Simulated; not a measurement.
**GeP2H (doublet): correlated methods under varied settings at a displaced geometry (v1)**

What do other methods and options give for GeP2H (doublet) at this geometry, and how long do they take?

The runs use an electronic-structure code, Gaussian basis; the settings change from run to run.

36 further runs of the same task are left out: 26 that didn't finish, 10 set aside as unsound or not needed.

## Step 1: The system

The geometry is a PBE0/def2-TZVP stationary point (not a proven minimum) with its atoms shifted at random (size 0.040 Å). No spin-orbit coupling is included. The filled d shell of Ge may be among the frozen orbitals whatever the setting's name suggests; the logs give the count.

4 atoms, charge 0, spin multiplicity 2.

Atoms are counted from 1 here; the program's logs count them from 0.

Bond lengths: P1–Ge2 2.174 Å, P1–H4 1.409 Å, Ge2–P3 2.108 Å. Angles: Ge2–P1–H4 88.3°, P1–Ge2–P3 177.3°.

## Step 2: BCCD(T) on UHF/cc-pVDZ

Input file in.yaml:

```yaml
crystal:
  periodic: [false, false, false]
  atoms:
    - {symbol: P, position_ang: [0.002337, -0.412531, 1.604505]}
    - {symbol: Ge, position_ang: [0.001502, -0.302025, -0.566191]}
    - {symbol: P, position_ang: [0.049469, -0.280078, -2.673274]}
    - {symbol: H, position_ang: [-0.053307, 0.994634, 1.634961]}
basis:
  gaussian: {orbitals: cc-pVDZ, fitting: {mean_field: def2-universal-jkfit}}
magnetization: {spin_polarized: true, initial_magnetization: 1}
correlation: {method: bccd_t, electrons: outside_noble_gas}
output: {forces: true}
```

Started as:

```
$ dft run in.yaml --threads 1 --pin off --events-out ev --progress --plain --max-ram 2393MiB
```

Output, cut to the lines that bear on the results:

```text
Functional definition: HF
  name "HF"
  cite "Fock, Z. Phys. 61, 126 (1930) doi:10.1007/BF01340294"
  parent pbe
[...]
540 factors; integrals over basis functions are off by at most 3.8e-1 eV
[...]
mean field -75031.38396398 eV, -2757.3525025777 hartree, gradient 5.2e-6 eV, S^2 1.554342; 16 other end points of the search recorded, 0 dependent functions left out
determinant -75031.38396398 eV, -2757.3525025777 hartree, with singles and doubles -75040.08722138 eV, -2757.6723413877 hartree
determinant -75030.64289444 eV, -2757.3252687741 hartree, with singles and doubles -75039.58728585 eV, -2757.6539690959 hartree
determinant -75030.56713345 eV, -2757.3224846091 hartree, with singles and doubles -75039.86119930 eV, -2757.6640352297 hartree
determinant -75030.43787876 eV, -2757.3177345870 hartree, with singles and doubles -75039.24863509 eV, -2757.6415239100 hartree
determinant -75028.61494546 eV, -2757.2507430239 hartree, with singles and doubles -75038.17605739 eV, -2757.6021074065 hartree
determinant -75028.60833246 eV, -2757.2505000007 hartree, with singles and doubles -75036.89295463 eV, -2757.5549542498 hartree
determinant -75028.45480368 eV, -2757.2448579220 hartree, with singles and doubles -75036.53976882 eV, -2757.5419749107 hartree
determinant -75028.29759663 eV, -2757.2390806696 hartree, with singles and doubles -75036.52354168 eV, -2757.5413785742 hartree
determinant -75031.38396398 eV, -2757.3525025777 hartree, with singles and doubles -75040.10505289 eV, -2757.6729966835 hartree
determinant -75030.64289444 eV, -2757.3252687741 hartree, with singles and doubles -75039.79059224 eV, -2757.6614404680 hartree
determinant -75030.56713345 eV, -2757.3224846091 hartree, with singles and doubles -75039.94967325 eV, -2757.6672865874 hartree
24 core orbitals not correlated: weight in the atoms' cores, before any rotation towards them, 0.998 or more for the frozen orbitals, at most 0.001 for the correlated occupied ones
reference -75031.38396398 eV, -2757.3525025777 hartree; 8, 7 occupied and 36, 37 virtual orbitals, 540 factors
second order -7.14305993 eV of doubles, -0.00000000 eV of singles
cycle   1  -8.67916301 eV  change    4.2e-2 eV  update   5.3e-2
[...]
cycle  21  -8.68078829 eV  change   -5.7e-7 eV  update   5.0e-7
perturbative correction -0.56063196 eV, -0.0206028445 hartree
[...]
Total energy: -75040.62538423 eV, -2757.6921185078 hartree
Atom 0 at     0.002337    -0.412531     1.604505 Å, force     0.018989    -0.684624     0.709037 eV/Å
Atom 1 at     0.001502    -0.302025    -0.566191 Å, force     0.014542     0.020544    -0.714464 eV/Å
Atom 2 at     0.049469    -0.280078    -2.673274 Å, force    -0.005593    -0.014403    -0.085506 eV/Å
Atom 3 at    -0.053307     0.994634     1.634961 Å, force    -0.027939     0.678483     0.090933 eV/Å
Dipole moment:    -0.009442     0.104216     0.220907 e Å
```

Run time: 2 min. Hardware: 1 thread of Intel Xeon at 2.50GHz, shared host; peak memory 0.27 GiB.

From the report: ⟨S²⟩ of the determinant 1.554 (pure doublet: 0.75); correlation -9.2414 eV; largest double amplitude 0.11. The determinant is far from a pure spin state, so its energy mixes those of several spin states (harmless only where they are near-degenerate, as at dissociation).

## Step 3: HF/6-31G

Input file in.yaml:

```yaml
crystal:
  periodic: [false, false, false]
  atoms:
    - {symbol: P, position_ang: [0.002337, -0.412531, 1.604505]}
    - {symbol: Ge, position_ang: [0.001502, -0.302025, -0.566191]}
    - {symbol: P, position_ang: [0.049469, -0.280078, -2.673274]}
    - {symbol: H, position_ang: [-0.053307, 0.994634, 1.634961]}
basis:
  gaussian: {orbitals: 6-31G}
magnetization: {spin_polarized: false, initial_magnetization: 1}
hamiltonian: {xc: hf}
output: {forces: true, orbitals: {seedname: orbitals}}
```

Launched as before.

Output, cut to the lines that bear on the results:

```text
Functional definition: HF
  name "HF"
  cite "Fock, Z. Phys. 61, 126 (1930) doi:10.1007/BF01340294"
  parent pbe
[...]
562 factors; integrals over basis functions are off by at most 2.4e-4 eV
[...]
mean field -75019.55883438 eV, -2756.9179370800 hartree, gradient 2.6e-5 eV, S^2 0.750000; 2 other end points of the search recorded, 0 dependent functions left out
[...]
reference -75019.55883438 eV, -2756.9179370800 hartree; 32, 31 occupied and 25, 26 virtual orbitals, 562 factors
Total energy: -75019.55883438 eV, -2756.9179370800 hartree
Atom 0 at     0.002337    -0.412531     1.604505 Å, force     0.016566    -0.543437    -0.005043 eV/Å
Atom 1 at     0.001502    -0.302025    -0.566191 Å, force    -0.012343    -0.176379     1.028890 eV/Å
Atom 2 at     0.049469    -0.280078    -2.673274 Å, force     0.025500     0.000931    -1.355443 eV/Å
Atom 3 at    -0.053307     0.994634     1.634961 Å, force    -0.029723     0.718885     0.331596 eV/Å
Dipole moment:    -0.013758     0.171460     0.046202 e Å
```

It took 10 s on 1 thread of Intel Xeon at 2.50GHz, shared host.

## Step 4: CCSD(T) on ROHF/STO-3G

Changes to in.yaml since step 3:

```diff
@@ -8,5 +8,4 @@
 basis:
-  gaussian: {orbitals: 6-31G}
+  gaussian: {orbitals: STO-3G}
 magnetization: {spin_polarized: false, initial_magnetization: 1}
-hamiltonian: {xc: hf}
-output: {forces: true, orbitals: {seedname: orbitals}}
+correlation: {method: ccsd_t, electrons: outside_noble_gas}
```

Launched as before.

Output, cut to the lines that bear on the results:

```text
Functional definition: HF
  name "HF"
  cite "Fock, Z. Phys. 61, 126 (1930) doi:10.1007/BF01340294"
  parent pbe
[...]
380 factors; integrals over basis functions are off by at most 1.8e-5 eV
[...]
mean field -74179.11824949 eV, -2726.0323152564 hartree, gradient 9.8e-7 eV, S^2 0.750000; 11 other end points of the search recorded, 0 dependent functions left out
[...]
determinant -74179.11824949 eV, -2726.0323152564 hartree, with singles and doubles -74184.20084314 eV, -2726.2190971282 hartree
determinant -74179.10979089 eV, -2726.0320044086 hartree, with singles and doubles -74184.23334803 eV, -2726.2202916608 hartree
determinant -74178.87761897 eV, -2726.0234722479 hartree, with singles and doubles -74184.21811518 eV, -2726.2197318639 hartree
determinant -74178.06463691 eV, -2725.9935957083 hartree, with singles and doubles -74181.94676230 eV, -2726.1362611850 hartree
[...]
determinant -74179.10979089 eV, -2726.0320044086 hartree, with singles and doubles -74184.27605143 eV, -2726.2218609816 hartree
determinant -74178.87761897 eV, -2726.0234722479 hartree, with singles and doubles -74184.23489101 eV, -2726.2203483641 hartree
[...]
unrestricted determinant -74181.17042241 eV, -2726.1077312203 hartree, S^2 2.0652
24 core orbitals not correlated, not the lowest: weight in the atoms' cores, before any rotation towards them, 0.911 or more for the frozen orbitals, at most 0.027 for the correlated occupied ones
reference -74178.87761897 eV, -2726.0234722479 hartree; 8, 7 occupied and 5, 6 virtual orbitals, 380 factors
second order -4.46587583 eV of doubles, -0.27111405 eV of singles
cycle   1  -4.57525379 eV  change   -1.6e-1 eV  update   1.4e-1
[...]
cycle  16  -5.35727518 eV  change    8.2e-7 eV  update   1.0e-5
perturbative correction -0.18799132 eV, -0.0069085537 hartree
WARN: these amplitudes may be one of several solutions (largest doubles amplitude 0.23, level shift 1.03 eV)
Total energy: -74184.42288547 eV, -2726.2272570331 hartree
```

Wall time 24 s (1 thread of Intel Xeon at 2.50GHz, shared host).

From the report: correlation -5.5453 eV; T1 0.058; largest double amplitude 0.23. The report flags that the cluster equations may have other roots.

## Step 5: CCSD(T)/cc-pVDZ

Changes to in.yaml since step 4:

```diff
@@ -8,4 +8,5 @@
 basis:
-  gaussian: {orbitals: STO-3G}
+  gaussian: {orbitals: cc-pVDZ}
 magnetization: {spin_polarized: false, initial_magnetization: 1}
-correlation: {method: ccsd_t, electrons: outside_noble_gas}
+hamiltonian: {xc: {name: PBE}}
+correlation: {method: ccsd_t, electrons: valence}
```

Launched as before.

Output, cut to the lines that bear on the results:

```text
Functional definition: PBE
  name "PBE"
  cite "Perdew, Burke & Ernzerhof, Phys. Rev. Lett. 77, 3865 (1996) doi:10.1103/PhysRevLett.77.3865"
  parent pbe
[...]
759 factors; integrals over basis functions are off by at most 8.8e-4 eV
[...]
mean field -75092.67991921 eV, -2759.6050873842 hartree, gradient 6.8e-6 eV, S^2 0.750000; 6 other end points of the search recorded, 0 dependent functions left out
[...]
unrestricted determinant -75031.38611127 eV, -2757.3525814892 hartree, S^2 1.5542
19 core orbitals not correlated: weight in the atoms' cores, before any rotation towards them, 1.000 or more for the frozen orbitals, at most 0.000 for the correlated occupied ones
reference -75029.52672753 eV, -2757.2842503971 hartree; 13, 12 occupied and 36, 37 virtual orbitals, 759 factors
second order -10.07998033 eV of doubles, -0.86644555 eV of singles
cycle   1  -10.19487882 eV  change    1.7e-1 eV  update   1.3e-1
[...]
cycle  15  -10.84299759 eV  change    2.3e-6 eV  update   1.5e-5
perturbative correction -0.67790644 eV, -0.0249126023 hartree
WARN: these amplitudes may be one of several solutions (largest doubles amplitude 0.11, level shift 1.13 eV)
Total energy: -75041.04763157 eV, -2757.7076358112 hartree
```

Run time: 32 s. Hardware: 1 thread of Intel Xeon at 2.50GHz, shared host; peak memory 0.27 GiB.

From the report: correlation -11.5209 eV; T1 0.028; largest double amplitude 0.11. The orbitals are Kohn-Sham ones, so correlation energy and T1 don't compare with those on Hartree-Fock orbitals. The report flags that the cluster equations may have other roots.

## Step 6: The runs in one table

 † marks a result that the program doubts.

```csv
level,correlated,functions,energy (eV),time
BCCD(T) on UHF/cc-pVDZ,outside noble gas,68,-75040.6254,2 min
HF/6-31G,,57,-75019.5588,10 s
CCSD(T) on ROHF/STO-3G †,outside noble gas,37,-74184.4229,24 s
CCSD(T)/cc-pVDZ (on PBE orbitals) †,valence,68,-75041.0476,32 s
```

## Step 7: Summary of results

```
quantity                          value
    runs                              4
quickest                 HF/6-31G, 10 s
 slowest  BCCD(T) on UHF/cc-pVDZ, 2 min
```

Total energies in different bases, with other cores or another treatment of relativity can't be set against each other. BCCD(T) on UHF/cc-pVDZ took 12 times as long as HF/6-31G; the jobs differ in more than the method.
